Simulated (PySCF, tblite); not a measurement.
# dimethyl phthalate (C₁₀H₁₀O₄): geometry, infrared bands, NMR shifts, spin-spin couplings and electronic excitations

What infrared bands, NMR shifts, spin-spin couplings and electronic excitations should dimethyl phthalate (C₁₀H₁₀O₄) (`COC(=O)c1ccccc1C(=O)OC`) show?

The runs use tblite 0.8.0 and PySCF 2.14.0, with density-fitted response routines of our own; the level of theory stands in each step. All values are computed, except where a source is named. Atoms count from 0, in the outputs and in this text.

## (1) The starting structure

24 atoms, charge 0, multiplicity 1; geometry from: force field or distance geometry start.

Bonds of the start (Å): C0–O1 1.43, O1–C2 1.37, C2–O3 1.21, C2–C4 1.48, C4–C5 1.40, C5–C6 1.39, C6–C7 1.39, C7–C8 1.39, C8–C9 1.40, C9–C10 1.47, C10–O11 1.22, C10–O12 1.36, O12–C13 1.42, C9–C4 1.40, C0–H14 1.08, C0–H15 1.10, C0–H16 1.10, C5–H17 1.09, C6–H18 1.09, C7–H19 1.09, C8–H20 1.10, C13–H21 1.10, C13–H22 1.10, C13–H23 1.10.

## (2) Optimising the geometry with GFN2-xTB

The job: settings as JSON, then the geometry in Å.

```
{"job": {"kind": "relax", "xc": "GFN2-xTB", "basis": "xTB"}, "charge": 0, "multiplicity": 1}
C      1.396400     2.025900    -2.045300
O      0.597800     0.991100    -1.474600
C      1.340200     0.051300    -0.800200
O      2.545300     0.012300    -0.722700
C      0.427800    -0.992800    -0.275200
C      0.796200    -2.325200    -0.514400
C     -0.033500    -3.364100    -0.110400
C     -1.237300    -3.081500     0.532100
C     -1.605700    -1.765700     0.778300
C     -0.770600    -0.711300     0.395500
C     -1.194100     0.654600     0.751500
O     -2.340100     1.056800     0.642200
O     -0.152800     1.318900     1.319800
C     -0.460000     2.643000     1.730700
H      2.056800     1.630900    -2.804400
H      1.949900     2.560400    -1.258900
H      0.709000     2.741500    -2.520700
H      1.736400    -2.557200    -1.018800
H      0.254900    -4.396000    -0.287500
H     -1.892900    -3.897100     0.842100
H     -2.553700    -1.545200     1.289700
H     -0.805700     3.249400     0.887000
H      0.451800     3.104600     2.149200
H     -1.227600     2.615200     2.522800
```

Started as:

```console
> OMP_NUM_THREADS=2 python probes_run.py task.json out
```

The driver reads the jobs from task.json and runs them one after another.

**Question.** This job is followed by: GFN2-xTB harmonic vibrations, gas phase; PBE0-D3(BJ)/def2-SVP geometry optimisation, gas phase; GIAO PBE0/pcSseg-1 NMR shielding, non-relativistic, gas phase; B3LYP/pcJ-1 indirect spin-spin coupling, non-relativistic, gas phase; TDDFT B3LYP/def2-SVPD, vertical, gas phase, core orbitals frozen in the response; GIAO mPW1PW91/pcSseg-1 NMR shielding, non-relativistic, gas phase. What will the session give for the following? strongest single infrared mode (GFN2-xTB); zero-point energy (GFN2-xTB); rotational constants (main isotopes); 13C shifts against TMS (PBE0/pcSseg-1, means over atoms taken as alike); 1H shifts against TMS (PBE0/pcSseg-1, means over atoms taken as alike); 17O shifts against H2O (PBE0/pcSseg-1, means over atoms taken as alike); surface potential, 1st and 99th percentile; largest coupling of the table (B3LYP/pcJ-1); lowest singlet (B3LYP/def2-SVPD); brightest single state of those computed; lowest triplet; range of the shift of O3.

**Answer**, as computed:

```
                                                               quantity                                 value
                              strongest single infrared mode (GFN2-xTB)                 1761 cm⁻¹, 805 km/mol
                                           zero-point energy (GFN2-xTB)                        112.1 kcal/mol
                                   rotational constants (main isotopes)                  0.91, 0.67, 0.43 GHz
13C shifts against TMS (PBE0/pcSseg-1, means over atoms taken as alike)  173.3, 137.7, 136.4, 136.2, 52.3 ppm
 1H shifts against TMS (PBE0/pcSseg-1, means over atoms taken as alike)                  7.95, 7.63, 3.76 ppm
17O shifts against H2O (PBE0/pcSseg-1, means over atoms taken as alike)                      434.1, 193.4 ppm
                                  surface potential, 1st and 99th percentile                    -1.61 V and 1.05 V
                            largest coupling of the table (B3LYP/pcJ-1)              1J(C,H) C5–H17, 173.2 Hz
                                       lowest singlet (B3LYP/def2-SVPD)           4.77 eV (260 nm), f = 0.039
                               brightest single state of those computed           state 8, 6.29 eV, f = 0.430
                                                         lowest triplet                               3.74 eV
                                               range of the shift of O3                    433.6 to 434.1 ppm
```

**Reading.** The optimisation took 67 steps and gained 0.166 eV; among the close pairs (by a distance rule), O1–C2 changed most, from 1.374 to 1.339 Å (GFN2-xTB). No mode is imaginary among the 66: a minimum at this level. Unscaled tight-binding wavenumbers are off by several per cent, some by more. Its intensities can rank the bands wrongly. The most deshielded carbon is C2, C10 (mean) (ester carbonyl carbon), at 173.3 ppm: it is a carbonyl in resonance with an O or N lone pair, the region of acids, esters and amides. At PBE0/pcSseg-1: The widest tensor belongs to O3, O11: span 693 ppm, with a paramagnetic part of -504 ppm. NICS(1)zz of -27 ppm above the planar ring from C4 marks a diatropic (aromatic) ring current. Couplings across rotatable bonds belong to this one conformer; where others are populated, the observed values are averages. The lowest singlet, at 4.77 eV, is HOMO−1→LUMO 0.71, HOMO→LUMO+1 0.10 and is weak; of the 10 states computed, the strongest absorption comes from state 8 at 6.29 eV. The lowest triplet lies 1.03 eV below the lowest singlet (triplets in Tamm-Dancoff, singlets in full TDDFT). The dipole moment, 0.14 D, compares with 2.80 D measured (one conformer here). In ppm, O3 (with its like atoms) moves most: its shift spreads over 0.5 ppm, from 433.6 (mPW1PW91/pcSseg-1) to 434.1 (PBE0/pcSseg-1).

**Sources of the measured values.**

From Muller, Mokrushina, Arlt, J. Chem. Eng. Data 57 (2012) 1231, supporting information: dipole moment (phase not stated) 2.8 D.

Wall-clock times with 24 atoms in the input: mPW1PW91/pcSseg-1 NMR shielding in PySCF, 26 s; PBE0/pcSseg-1 NMR shielding in PySCF, 37 s; TDDFT B3LYP/def2-SVPD in PySCF, 68 s; B3LYP/pcJ-1 indirect spin-spin coupling in PySCF, 80 s; PBE0-D3(BJ)/def2-SVP geometry optimisation in PySCF, 2 min. They ran on 2 threads of AMD EPYC 9R45. Each time covers all that its run computed. The hosts were shared with other jobs, which can slow a run.
